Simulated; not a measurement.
# CO on a GaAs(110) slab cut from the F-43m phase: a probe moved over the surface at fixed height, part 2 of 2

How does the energy of CO on a GaAs(110) slab cut from the F-43m phase (6 atoms of substrate and one adsorbate in a 1 × 1 cell) change over two coordinates at once? A grid of runs gives the map.

DFT PBE+D3(BJ), scalar-relativistic, plane waves, PAW.

**8. Changing settings: chi_scale 0.3, ecutwfc left out**

Input file input.yaml:

```yaml
crystal:
  lattice:
    - [4.0137031122, 0.0, 0.0]
    - [0.0, 5.6762333766, 0.0]
    - [0.0, 0.0, 23.3352699183]
  atoms:
    - { symbol: Ga, position: [0.5, 0.5, 0.1714143446] }
    - { symbol: As, position: [0.0, 0.25, 0.1714143446] }
    - { symbol: Ga, position: [0.0, 0.065383528, 0.268003505] }
    - { symbol: As, position: [0.5, 0.8102208721, 0.2504948971] }
    - { symbol: Ga, position: [0.5, 0.4894639658, 0.322854636] }
    - { symbol: As, position: [0.0, 0.2887573246, 0.3593388869] }
    - { symbol: O, position: [0.25, 0.2887573246, 0.5221825143] }
    - { symbol: C, position: [0.25, 0.2887573246, 0.5714641384] }
kpoints:
  mp_grid: { grid: [7, 5, 1] }
hamiltonian:
  xc: pbe
  pseudopotentials: { kind: paw, paw: { folder: soft_1 } }
  dispersion: d3bj
scf:
  occupations: { method: gaussian, width: 0.05 }
  initial_density: { chi_scale: 0.3 }
output:
  forces: true
  eigenvalues: true
efield:
  axis: 3
  dipole_correction: true
  ramp_width: 0.04
```

Command:

```
> dft run input.yaml --threads 2 --pin off --max-ram 6144MiB --backend cpu --events-out ev --progress --plain --runs-dir out
```

What it wrote (excerpt; [...] marks lines left out):

```text
Warning: RAYON_NUM_THREADS=2 ignored (pool sized by the plan → 2); use --threads N
[...]
Pseudopotentials: kind: paw
Pseudopotential: Ga, paw, valence charge 13, recommended cutoff 420 eV (normal), <dir>
Pseudopotential: As, paw, valence charge 15, recommended cutoff 420 eV (normal), <dir>
Pseudopotential: O, paw, valence charge 6, recommended cutoff 420 eV (normal), <dir>
Pseudopotential: C, paw, valence charge 4, recommended cutoff 420 eV (normal), <dir>
[...]
  atom   1  Ga    -0.00008654    -0.32415521     1.04186235
  atom   2  As     0.00027146     0.33071731    -1.04959468
  atom   3  Ga    -0.00134510    -0.00003079     0.01056226
  atom   4  As    -0.00055437     0.00139565    -0.00483302
  atom   5  Ga     0.00141579    -0.00545982     0.00560744
  atom   6  As    -0.00584339    -0.00523379     0.01179906
  atom   7  O      0.00893790     0.00465499     1.53366501
  atom   8  C     -0.00280112    -0.00190286    -1.54870208
[...]
--- Band table (eV; the first three rows and the last of 18) ---
[...]
```

It took 61 s on 2 threads of Arm Neoverse V2, shared host; peak memory 0.9 GiB.

| run | ending | energy change | gap (eV) | force (eV/Å) | cycles | time |
| --- | --- | --- | --- | --- | --- | --- |
| step 7 | converged | 0 | 0.41 | 1.55 | 11 | 42 s |
| variant | converged | 0.0 meV/atom | 0.41 | 1.55 | 18 | 61 s |

The changed start doesn't alter the result here (within 0.5 meV/atom). Cost: 18 SCF cycles against 11, 61 s against 42 s.

**9. The run at (1/4, 2/4) of the map's two axes**

Input file input.yaml:

```yaml
crystal:
  lattice:
    - [4.0137031122, 0.0, 0.0]
    - [0.0, 5.6762333766, 0.0]
    - [0.0, 0.0, 23.3352699183]
  atoms:
    - { symbol: Ga, position: [0.5, 0.5, 0.1714143446] }
    - { symbol: As, position: [0.0, 0.25, 0.1714143446] }
    - { symbol: Ga, position: [0.0, 0.065383528, 0.268003505] }
    - { symbol: As, position: [0.5, 0.8102208721, 0.2504948971] }
    - { symbol: Ga, position: [0.5, 0.4894639658, 0.322854636] }
    - { symbol: As, position: [0.0, 0.2887573246, 0.3593388869] }
    - { symbol: O, position: [0.25, 0.7887573246, 0.5221825143] }
    - { symbol: C, position: [0.25, 0.7887573246, 0.5714641384] }
basis:
  ecutwfc: 420
kpoints:
  mp_grid: { grid: [7, 5, 1] }
hamiltonian:
  xc: pbe
  pseudopotentials: { kind: paw, paw: { folder: soft_1 } }
  dispersion: d3bj
scf:
  occupations: { method: gaussian, width: 0.05 }
output:
  forces: true
  eigenvalues: true
efield:
  axis: 3
  dipole_correction: true
  ramp_width: 0.04
```

Command:

```
> dft run input.yaml --threads 2 --pin off --max-ram 6144MiB --backend cpu --events-out ev --progress --plain --runs-dir out
```

What it wrote (excerpt; [...] marks lines left out):

```text
[...]
SCF converged after 11 iterations
Free energy (F): -26735.395936 eV
[...]
E sigma→0 (E₀):  -26735.395936 eV
Fermi energy:    -1.025578 eV
Dipole field:    D = -0.022299 V/Å  (p = -0.065515 e·Å, saw-weighted, corrected)
Work function:   Φ+ = 4.9495 eV   Φ− = 4.4291 eV
Levels:          The Fermi level and band energies are counted from a zero that moves with the ramp; work functions are not
[...]
  atom   2  As     0.00001812     0.32967395    -1.04669468
  atom   3  Ga    -0.00021249    -0.00580256     0.01347729
  atom   4  As    -0.00007301     0.00064936    -0.00646101
  atom   5  Ga    -0.00043887     0.00240381     0.01378857
  atom   6  As     0.00064666    -0.00312726     0.01461034
  atom   7  O      0.00093059    -0.00393630     1.51687307
  atom   8  C     -0.00085748     0.00168548    -1.54823527
[...]
--- Band table (eV; the first three rows and the last of 18) ---
[...]
```

Run time: 42 s. Hardware: 2 threads of Arm Neoverse V2, shared host; peak memory 0.92 GiB.

This gives gap on the mesh 0.41 eV (a mesh can miss band crossings, so it may be none); dipole along +c -0.066 e·Å per cell.

**10. A further run, with the input changed**

input.yaml, as its differences from that of step 9:

```diff
@@ -22,4 +22,6 @@
   dispersion: d3bj
+  hubbard: { sites: [{ species: C, l: p, u_eff: -5.0 }] }
 scf:
   occupations: { method: gaussian, width: 0.05 }
+  max_iter: 50
 output:
```

Command:

```
> dft run input.yaml --threads 2 --pin off --max-ram 6144MiB --backend cpu --events-out ev --progress --plain --runs-dir out
```

What it wrote (excerpt; [...] marks lines left out):

```text
Warning: RAYON_NUM_THREADS=2 ignored (pool sized by the plan → 2); use --threads N
Ga: projections on atomic orbitals take those of the free atom [Ar] 3d10 4s2 4p1, of charge +0.00 (hamiltonian.pseudopotentials.projection_atoms); the dataset's partial waves leave at most 1.0e-6 of an orbital's norm unspanned inside its sphere
[...]
  atom   1  Ga    -0.00001137    -0.32200477     1.04246876
  atom   2  As     0.00001495     0.32985398    -1.04713263
  atom   3  Ga    -0.00010682    -0.00484240     0.01290428
  atom   4  As    -0.00003963     0.00078864    -0.00611746
  atom   5  Ga    -0.00039416     0.00105421     0.01254449
  atom   6  As     0.00077609    -0.00344631     0.01576356
  atom   7  O      0.00058089    -0.00275714     1.70083137
  atom   8  C     -0.00081976     0.00132993    -1.73118640
[...]
--- Band table (eV; the first three rows and the last of 18) ---
[...]
Occupation matrices written to <dir>
```

It took 42 s on 2 threads of Arm Neoverse V2, shared host; peak memory 1.1 GiB.

**11. Checking the result**

The run converged and reported no error. Convergence says nothing about whether the input makes sense.

Look at the input: hamiltonian.hubbard.sites is [{species: C, l: p, u_eff: -5.0}]. The Hubbard parameter is far from any physical value.

To undo it: delete hamiltonian.hubbard.sites.

| run | ending | energy change | gap (eV) | force (eV/Å) | cycles | time |
| --- | --- | --- | --- | --- | --- | --- |
| step 9 | converged | 0 | 0.41 | 1.55 | 11 | 42 s |
| altered | converged | -409.3 meV/atom (U changed: no physical gain or loss) | 0.41 | 1.73 | 11 | 42 s |

Changing the Hubbard U moves the energy by -409.3 meV/atom, and the largest force goes from 1.55 to 1.73 eV/Å. The U term adds an energy of its own, so the shift says nothing about which run is better.

**12. Point (2/4, 1/4) of the map's two axes**

input.yaml, as its differences from that of step 9:

```diff
@@ -12,4 +12,4 @@
     - { symbol: As, position: [0.0, 0.2887573246, 0.3593388869] }
-    - { symbol: O, position: [0.25, 0.7887573246, 0.5221825143] }
-    - { symbol: C, position: [0.25, 0.7887573246, 0.5714641384] }
+    - { symbol: O, position: [0.5, 0.5387573246, 0.5221825143] }
+    - { symbol: C, position: [0.5, 0.5387573246, 0.5714641384] }
 basis:
```

Command:

```
> dft run input.yaml --threads 2 --pin off --max-ram 6144MiB --backend cpu --events-out ev --progress --plain --runs-dir out
```

What it wrote (excerpt; [...] marks lines left out):

```text
[...]
SCF converged after 11 iterations
Free energy (F): -26735.399865 eV
[...]
E sigma→0 (E₀):  -26735.399865 eV
Fermi energy:    -1.016196 eV
Dipole field:    D = -0.021436 V/Å  (p = -0.062981 e·Å, saw-weighted, corrected)
Work function:   Φ+ = 4.9294 eV   Φ− = 4.4291 eV
Levels:          The Fermi level and band energies are counted from a zero that moves with the ramp; work functions are not
[...]
  atom   2  As     0.00000000     0.32933554    -1.04789516
  atom   3  Ga     0.00000000    -0.00363578     0.01352176
  atom   4  As     0.00000000     0.00007627    -0.00637819
  atom   5  Ga    -0.00000000    -0.00174254     0.01627050
  atom   6  As     0.00000000    -0.00014184     0.01550246
  atom   7  O      0.00000000     0.00141491     1.51443202
  atom   8  C     -0.00000000    -0.00302577    -1.54839089
[...]
--- Band table (eV; the first three rows and the last of 12) ---
[...]
```

Run time: 28 s. Hardware: 2 threads of Arm Neoverse V2, shared host; peak memory 0.84 GiB.

From the log: gap on the mesh 0.41 eV (a mesh can miss band crossings, so it may be none); dipole along +c -0.063 e·Å per cell.

**13. The run at (2/4, 3/4) of the map's two axes**

input.yaml, as its differences from that of step 12:

```diff
@@ -12,4 +12,4 @@
     - { symbol: As, position: [0.0, 0.2887573246, 0.3593388869] }
-    - { symbol: O, position: [0.5, 0.5387573246, 0.5221825143] }
-    - { symbol: C, position: [0.5, 0.5387573246, 0.5714641384] }
+    - { symbol: O, position: [0.5, 1.0387573246, 0.5221825143] }
+    - { symbol: C, position: [0.5, 1.0387573246, 0.5714641384] }
 basis:
```

Command:

```
> dft run input.yaml --threads 2 --pin off --max-ram 6144MiB --backend cpu --events-out ev --progress --plain --runs-dir out
```

What it wrote (excerpt; [...] marks lines left out):

```text
Warning: RAYON_NUM_THREADS=2 ignored (pool sized by the plan → 2); use --threads N
[...]
[... 5 set-up lines as earlier in the session ...]
[...]
  atom   1  Ga    -0.00000000    -0.32209714     1.04186272
  atom   2  As     0.00000000     0.33048990    -1.04684107
  atom   3  Ga     0.00000000    -0.00449251     0.01187765
  atom   4  As     0.00000000     0.00177399    -0.00566857
  atom   5  Ga    -0.00000000    -0.00138622     0.00859477
  atom   6  As    -0.00000000    -0.00586404     0.01959233
  atom   7  O     -0.00000000    -0.00149885     1.52275113
  atom   8  C      0.00000000     0.00305897    -1.55213855
[...]
--- Band table (eV; the first three rows and the last of 12) ---
[...]
```

It took 28 s on 2 threads of Arm Neoverse V2, shared host; peak memory 0.83 GiB.

This gives gap on the mesh 0.41 eV (a mesh can miss band crossings, so it may be none); dipole along +c -0.067 e·Å per cell.

**14. All points together**

12 points were computed, 4 more follow by symmetry. Energies in meV, from the lowest computed point:

| position of O7 along the second surface vector, from above As6 ↓, position of O7 along the first surface vector, from above As6 → | 0/4 | 1/4 | 2/4 | 3/4 |
| --- | --- | --- | --- | --- |
| 3/4 | 7.2 | 5.6 | 4.1 | 5.6 |
| 2/4 | 4.0 | 3.9 | 3.9 | 3.9 |
| 1/4 | 2.3 | 1.1 | 0.0 | 1.1 |
| 0/4 | 8.9 | 4.8 | 1.0 | 4.8 |

**15. Summary of results**

The summary covers parts 1 to 2.

| quantity | value |
| --- | --- |
| lowest point | (2/4, 1/4) of the map's two axes |
| highest computed point | (0/4, 0/4) of the map's two axes, 8.9 meV above the lowest |
| time for all points | 6.7 min on 2 threads, shared host |
| step 8, run with chi_scale 0.3, ecutwfc left out (against step 7) | 0.0 meV/atom |
| step 10, run with hubbard.sites [{species: C, l: p, u_eff: -5.0}] (against step 9) | converged, 11 SCF cycles; not a sound result |

The lowest computed point is at (2/4, 1/4) of the map's two axes. The highest computed point, the top site over a surface As atom, (0/4, 0/4) of the map's two axes, lies 8.9 meV above the lowest. The host is rigid and the atom is kept to this plane, so wells and barriers of the map are not those of diffusion.
